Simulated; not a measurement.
# InH₃ (triplet): wave-function methods side by side at distance In1–H2 = 6.088 Å, def2-SVP

Aim: climb from Hartree-Fock through coupled cluster and multireference methods for InH₃ (triplet) at one geometry and basis, and see what each rung misses.

Computed with an electronic-structure code, Gaussian basis. Level: def2-SVP, core rule «outside noble gas», up to 9 orbitals frozen.

To be run: UHF; CCSD(T) on ROHF; CCSD(T) on UHF; BCCD(T) on ROHF; CISD; CCSDT(Q) on ROHF; CCSDT(Q) on UHF; CASSCF and MRCISD+Q, 4 electrons in 4 orbitals; CASSCF and NEVPT2, 4 electrons in 4 orbitals; CASSCF and MRCISD+Q, 6 electrons in 7 orbitals; CASSCF and NEVPT2, 6 electrons in 7 orbitals; Full CI.

32 further runs of the same task are left out: 6 for a known fault of the program, 20 that didn't finish, 6 set aside as unsound or not needed.

## (1) What is computed

The geometry derives from a PBE0/def2-TZVP stationary point (not a proven minimum). One bond is set to the value named and the two fragments are kept rigid. No spin-orbit coupling is included. Elements past krypton take def2 core potentials.

4 atoms, charge 0, spin multiplicity 3.

Atoms are counted from 1 here; the program's logs count them from 0.

Bond lengths: H3–H4 0.769 Å.

Geometry (Å):

```xyz
4
charge 0, multiplicity 3
In    0.0000    0.0537   -0.0334
H     0.0000   -5.9783   -0.8575
H     0.3845   -0.0704    2.3338
H    -0.3845   -0.0704    2.3338
```

In the tables R marks a restricted open-shell determinant and U an unrestricted one; 'pair' is the active space of 4 electrons in 4 orbitals; 'valence' is the active space of 6 electrons in 7 orbitals; energies count from the table's Hartree-Fock row.

## (2) UHF

in.yaml

```yaml
crystal:
  periodic: [false, false, false]
  atoms:
    - {symbol: In, position_ang: [0.000000, 0.053716, -0.033446]}
    - {symbol: H, position_ang: [0.000000, -5.978252, -0.857525]}
    - {symbol: H, position_ang: [0.384545, -0.070358, 2.333758]}
    - {symbol: H, position_ang: [-0.384545, -0.070358, 2.333758]}
basis:
  gaussian: {orbitals: def2-SVP}
magnetization: {spin_polarized: true, initial_magnetization: 2}
hamiltonian: {xc: hf}
output: {orbitals: {seedname: orbitals}}
```

On the command line:

```console
$ dft run in.yaml --threads 1 --pin off --events-out ev --progress --plain --max-ram 2393MiB
```

The program printed:

```text
Functional definition: HF
  name "HF"
  cite "Fock, Z. Phys. 61, 126 (1930) doi:10.1007/BF01340294"
  parent pbe
  exchange = exact_x
  correlation = 0
494 factors; integrals over basis functions are off by at most 6.0e-4 eV
mean field evaluation 1: about -5191.9443 eV, gradient 5.8e0 eV
mean field evaluation 2: about -5191.9588 eV, gradient 5.8e0 eV
mean field evaluation 4: about -5192.5681 eV, gradient 5.0e-1 eV
mean field evaluation 8: about -5192.5785 eV, gradient 6.6e-2 eV
mean field evaluation 16: about -5192.5788 eV, gradient 5.7e-6 eV
mean field evaluation 32: about -5192.4520 eV, gradient 2.1e-1 eV
mean field evaluation 64: about -5191.0571 eV, gradient 5.8e0 eV
mean field evaluation 96: about -5192.4817 eV, gradient 8.5e-1 eV
mean field -5192.57880011 eV, -190.8237512478 hartree, gradient 5.7e-6 eV, S^2 2.012578; 3 other end points of the search recorded, 0 dependent functions left out
reference -5192.57880011 eV, -190.8237512478 hartree; 13, 11 occupied and 28, 30 virtual orbitals, 494 factors
Total energy: -5192.57880011 eV, -190.8237512478 hartree
```

Run time: 4.4 s. Hardware: 1 thread of AMD EPYC, shared host.

From the report: ⟨S²⟩ of the determinant 2.013 (pure triplet: 2.00).

## (3) CCSD(T) on ROHF

in.yaml, as its differences from that of step 2:

```diff
@@ -9,4 +9,3 @@
   gaussian: {orbitals: def2-SVP}
-magnetization: {spin_polarized: true, initial_magnetization: 2}
-hamiltonian: {xc: hf}
-output: {orbitals: {seedname: orbitals}}
+magnetization: {spin_polarized: false, initial_magnetization: 2}
+correlation: {method: ccsd_t, electrons: outside_noble_gas}
```

The command is unchanged.

The program printed, shortened:

```text
Functional definition: HF
  name "HF"
  cite "Fock, Z. Phys. 61, 126 (1930) doi:10.1007/BF01340294"
  parent pbe
[...]
494 factors; integrals over basis functions are off by at most 6.0e-4 eV
[...]
mean field -5192.50910873 eV, -190.8211901366 hartree, gradient 7.8e-7 eV, S^2 2.000000; 9 other end points of the search recorded, 0 dependent functions left out
[...]
determinant -5192.50910873 eV, -190.8211901366 hartree, with singles and doubles -5194.65327868 eV, -190.8999869290 hartree
determinant -5192.37927629 eV, -190.8164188825 hartree, with singles and doubles -5194.51228883 eV, -190.8948056476 hartree
determinant -5191.23578434 eV, -190.7743963283 hartree, with singles and doubles -5193.44730459 eV, -190.8556681986 hartree
determinant -5192.50910873 eV, -190.8211901366 hartree, with singles and doubles -5194.63047063 eV, -190.8991487485 hartree
determinant -5192.37927629 eV, -190.8164188825 hartree, with singles and doubles -5194.48368300 eV, -190.8937544029 hartree
9 core orbitals not correlated: weight in the atoms' cores, before any rotation towards them, 0.999 or more for the frozen orbitals, at most 0.002 for the correlated occupied ones
reference -5192.50910873 eV, -190.8211901366 hartree; 4, 2 occupied and 28, 30 virtual orbitals, 494 factors
second order -1.53086289 eV of doubles, -0.03680168 eV of singles
cycle   1  -2.12136202 eV  change   -1.2e-7 eV  update   2.5e-6
perturbative correction -0.02458139 eV, -0.0009033493 hartree
Total energy: -5194.65505214 eV, -190.9000521023 hartree
```

Run time: 11 s. Hardware: 1 thread of AMD EPYC, shared host.

From the report: correlation -2.1459 eV; T1 0.016; largest double amplitude 0.09.

## (4) CCSD(T) on UHF

in.yaml, as its differences from that of step 3:

```diff
@@ -9,3 +9,3 @@
   gaussian: {orbitals: def2-SVP}
-magnetization: {spin_polarized: false, initial_magnetization: 2}
+magnetization: {spin_polarized: true, initial_magnetization: 2}
 correlation: {method: ccsd_t, electrons: outside_noble_gas}
```

Same command.

The program printed, shortened:

```text
Functional definition: HF
  name "HF"
  cite "Fock, Z. Phys. 61, 126 (1930) doi:10.1007/BF01340294"
  parent pbe
[...]
494 factors; integrals over basis functions are off by at most 6.0e-4 eV
[...]
mean field -5192.57880011 eV, -190.8237512478 hartree, gradient 9.4e-6 eV, S^2 2.012578; 12 other end points of the search recorded, 0 dependent functions left out
determinant -5192.57880011 eV, -190.8237512478 hartree, with singles and doubles -5194.65844508 eV, -190.9001767906 hartree
determinant -5192.45164426 eV, -190.8190783565 hartree, with singles and doubles -5194.51887456 eV, -190.8950476686 hartree
determinant -5191.28981682 eV, -190.7763819856 hartree, with singles and doubles -5193.45431401 eV, -190.8559257900 hartree
determinant -5190.09664067 eV, -190.7325335707 hartree, with singles and doubles -5191.38696664 eV, -190.7799521756 hartree
determinant -5192.57880011 eV, -190.8237512478 hartree, with singles and doubles -5194.63744006 eV, -190.8994048705 hartree
determinant -5192.45164426 eV, -190.8190783565 hartree, with singles and doubles -5194.49109017 eV, -190.8940266112 hartree
9 core orbitals not correlated: weight in the atoms' cores, before any rotation towards them, 0.999 or more for the frozen orbitals, at most 0.002 for the correlated occupied ones
reference -5192.57880011 eV, -190.8237512478 hartree; 4, 2 occupied and 28, 30 virtual orbitals, 494 factors
second order -1.49975663 eV of doubles, -0.00000000 eV of singles
cycle   1  -2.05864043 eV  change   -4.8e-7 eV  update   3.9e-6
perturbative correction -0.02277434 eV, -0.0008369414 hartree
Total energy: -5194.66021488 eV, -190.9002418297 hartree
```

Run time: 7.5 s. Hardware: 1 thread of AMD EPYC, shared host.

From the report: ⟨S²⟩ of the determinant 2.013 (pure triplet: 2.00); correlation -2.0814 eV; T1 0.012; largest double amplitude 0.09.

## (5) BCCD(T) on ROHF

in.yaml, as its differences from that of step 4:

```diff
@@ -9,3 +9,3 @@
   gaussian: {orbitals: def2-SVP}
-magnetization: {spin_polarized: true, initial_magnetization: 2}
-correlation: {method: ccsd_t, electrons: outside_noble_gas}
+magnetization: {spin_polarized: false, initial_magnetization: 2}
+correlation: {method: bccd_t, electrons: outside_noble_gas}
```

Launched as before.

The program printed, shortened:

```text
Functional definition: HF
  name "HF"
  cite "Fock, Z. Phys. 61, 126 (1930) doi:10.1007/BF01340294"
  parent pbe
[...]
494 factors; integrals over basis functions are off by at most 6.0e-4 eV
[...]
mean field -5192.50910873 eV, -190.8211901366 hartree, gradient 7.8e-7 eV, S^2 2.000000; 9 other end points of the search recorded, 0 dependent functions left out
[...]
determinant -5192.50910873 eV, -190.8211901366 hartree, with singles and doubles -5194.65327868 eV, -190.8999869290 hartree
determinant -5192.37927629 eV, -190.8164188825 hartree, with singles and doubles -5194.51228883 eV, -190.8948056476 hartree
determinant -5191.23578434 eV, -190.7743963283 hartree, with singles and doubles -5193.44730459 eV, -190.8556681986 hartree
determinant -5192.50910873 eV, -190.8211901366 hartree, with singles and doubles -5194.63047063 eV, -190.8991487485 hartree
determinant -5192.37927629 eV, -190.8164188825 hartree, with singles and doubles -5194.48368300 eV, -190.8937544029 hartree
9 core orbitals not correlated: weight in the atoms' cores, before any rotation towards them, 0.999 or more for the frozen orbitals, at most 0.002 for the correlated occupied ones
reference -5192.50910873 eV, -190.8211901366 hartree; 4, 2 occupied and 28, 30 virtual orbitals, 494 factors
second order -1.53086289 eV of doubles, -0.03680168 eV of singles
cycle   1  -2.12266087 eV  change   -1.3e-3 eV  update   1.8e-3
[...]
cycle   7  -2.12195359 eV  change    1.0e-6 eV  update   5.4e-6
perturbative correction -0.02405949 eV, -0.0008841700 hartree
Total energy: -5194.65512181 eV, -190.9000546628 hartree
```

Wall time 8 s (1 thread of AMD EPYC, shared host).

From the report: correlation -2.1460 eV; largest double amplitude 0.09.

## (6) CISD

in.yaml, as its differences from that of step 5:

```diff
@@ -10,2 +10,2 @@
 magnetization: {spin_polarized: false, initial_magnetization: 2}
-correlation: {method: bccd_t, electrons: outside_noble_gas}
+correlation: {active_space: {ras: {orbitals: [2, 2, 28], electrons: 6, max_holes: 2, max_particles: 2}, fixed_orbitals: true}}
```

Same command.

The program printed:

```text
Functional definition: HF
  name "HF"
  cite "Fock, Z. Phys. 61, 126 (1930) doi:10.1007/BF01340294"
  parent pbe
  exchange = exact_x
  correlation = 0
494 factors; integrals over basis functions are off by at most 6.0e-4 eV
mean field evaluation 1: about -5191.9163 eV, gradient 6.9e0 eV
mean field evaluation 2: about -5191.9286 eV, gradient 6.9e0 eV
mean field evaluation 4: about -5192.5052 eV, gradient 5.0e-1 eV
mean field evaluation 8: about -5192.5079 eV, gradient 2.5e-1 eV
mean field evaluation 16: about -5192.1871 eV, gradient 3.0e0 eV
mean field evaluation 32: about -5192.5091 eV, gradient 4.0e-2 eV
mean field evaluation 64: about -5192.3793 eV, gradient 1.3e-6 eV
mean field -5192.50910873 eV, -190.8211901366 hartree, gradient 7.8e-7 eV, S^2 2.000000; 8 other end points of the search recorded, 0 dependent functions left out
reference -5192.50910873 eV, -190.8211901366 hartree; 13, 11 occupied and 28, 30 virtual orbitals, 494 factors
state -5194.56620732 eV, -190.8967871156 hartree
Total energy: -5194.56620732 eV, -190.8967871156 hartree
```

Wall time 3.2 s (1 thread of AMD EPYC, shared host).

From the report: 15,862 determinants.

## (7) CCSDT(Q) on ROHF

in.yaml, as its differences from that of step 6:

```diff
@@ -10,2 +10,2 @@
 magnetization: {spin_polarized: false, initial_magnetization: 2}
-correlation: {active_space: {ras: {orbitals: [2, 2, 28], electrons: 6, max_holes: 2, max_particles: 2}, fixed_orbitals: true}}
+correlation: {method: ccsdt_q, electrons: outside_noble_gas}
```

Launched as before.

The program printed, shortened:

```text
Functional definition: HF
  name "HF"
  cite "Fock, Z. Phys. 61, 126 (1930) doi:10.1007/BF01340294"
  parent pbe
[...]
834 factors; integrals over basis functions are off by at most 1.2e-7 eV
[...]
mean field -5192.50913328 eV, -190.8211910391 hartree, gradient 7.8e-7 eV, S^2 2.000000; 9 other end points of the search recorded, 0 dependent functions left out
[...]
determinant -5192.50913328 eV, -190.8211910391 hartree, with singles and doubles -5194.65330637 eV, -190.8999879465 hartree
determinant -5192.37933792 eV, -190.8164211475 hartree, with singles and doubles -5194.51235044 eV, -190.8948079117 hartree
determinant -5191.23581626 eV, -190.7743975015 hartree, with singles and doubles -5193.44733616 eV, -190.8556693587 hartree
determinant -5192.50913328 eV, -190.8211910391 hartree, with singles and doubles -5194.63049517 eV, -190.8991496505 hartree
determinant -5192.37933792 eV, -190.8164211475 hartree, with singles and doubles -5194.48374179 eV, -190.8937565631 hartree
9 core orbitals not correlated: weight in the atoms' cores, before any rotation towards them, 0.999 or more for the frozen orbitals, at most 0.002 for the correlated occupied ones
reference -5192.50913328 eV, -190.8211910391 hartree; 4, 2 occupied and 28, 30 virtual orbitals, 834 factors
second order -1.53086940 eV of doubles, -0.03680181 eV of singles
cycle   1  -1.95258704 eV  change   -3.8e-1 eV  update   6.0e-2
[...]
cycle  14  -2.15468097 eV  change    1.9e-7 eV  update   1.5e-7
perturbative correction -0.00038297 eV, -0.0000140739 hartree
Total energy: -5194.66419722 eV, -190.9003881780 hartree
```

Wall time 21 s (1 thread of AMD EPYC, shared host).

From the report: correlation -2.1551 eV; T1 0.016; largest double amplitude 0.10.

## (8) CCSDT(Q) on UHF

in.yaml, as its differences from that of step 7:

```diff
@@ -9,3 +9,3 @@
   gaussian: {orbitals: def2-SVP}
-magnetization: {spin_polarized: false, initial_magnetization: 2}
+magnetization: {spin_polarized: true, initial_magnetization: 2}
 correlation: {method: ccsdt_q, electrons: outside_noble_gas}
```

Same command.

The program printed, shortened:

```text
Functional definition: HF
  name "HF"
  cite "Fock, Z. Phys. 61, 126 (1930) doi:10.1007/BF01340294"
  parent pbe
[...]
834 factors; integrals over basis functions are off by at most 1.2e-7 eV
[...]
mean field -5192.57882504 eV, -190.8237521638 hartree, gradient 9.4e-6 eV, S^2 2.012578; 12 other end points of the search recorded, 0 dependent functions left out
determinant -5192.57882504 eV, -190.8237521638 hartree, with singles and doubles -5194.65847266 eV, -190.9001778044 hartree
determinant -5192.45170543 eV, -190.8190806042 hartree, with singles and doubles -5194.51893644 eV, -190.8950499429 hartree
determinant -5191.28984863 eV, -190.7763831546 hartree, with singles and doubles -5193.45433190 eV, -190.8559264475 hartree
determinant -5190.09666877 eV, -190.7325346033 hartree, with singles and doubles -5191.38699866 eV, -190.7799533522 hartree
determinant -5192.57882504 eV, -190.8237521638 hartree, with singles and doubles -5194.63746460 eV, -190.8994057724 hartree
determinant -5192.45170543 eV, -190.8190806042 hartree, with singles and doubles -5194.49114885 eV, -190.8940287678 hartree
9 core orbitals not correlated: weight in the atoms' cores, before any rotation towards them, 0.999 or more for the frozen orbitals, at most 0.002 for the correlated occupied ones
reference -5192.57882504 eV, -190.8237521638 hartree; 4, 2 occupied and 28, 30 virtual orbitals, 834 factors
second order -1.49976276 eV of doubles, -0.00000000 eV of singles
cycle   1  -1.87769320 eV  change   -3.8e-1 eV  update   6.1e-2
[...]
cycle  14  -2.08984266 eV  change    7.6e-8 eV  update   1.8e-7
perturbative correction -0.00037382 eV, -0.0000137376 hartree
Total energy: -5194.66904152 eV, -190.9005662026 hartree
```

Wall time 22 s (1 thread of AMD EPYC, shared host).

From the report: ⟨S²⟩ of the determinant 2.013 (pure triplet: 2.00); correlation -2.0902 eV; T1 0.012; largest double amplitude 0.10.

(Part 1 of 2 ends here.)
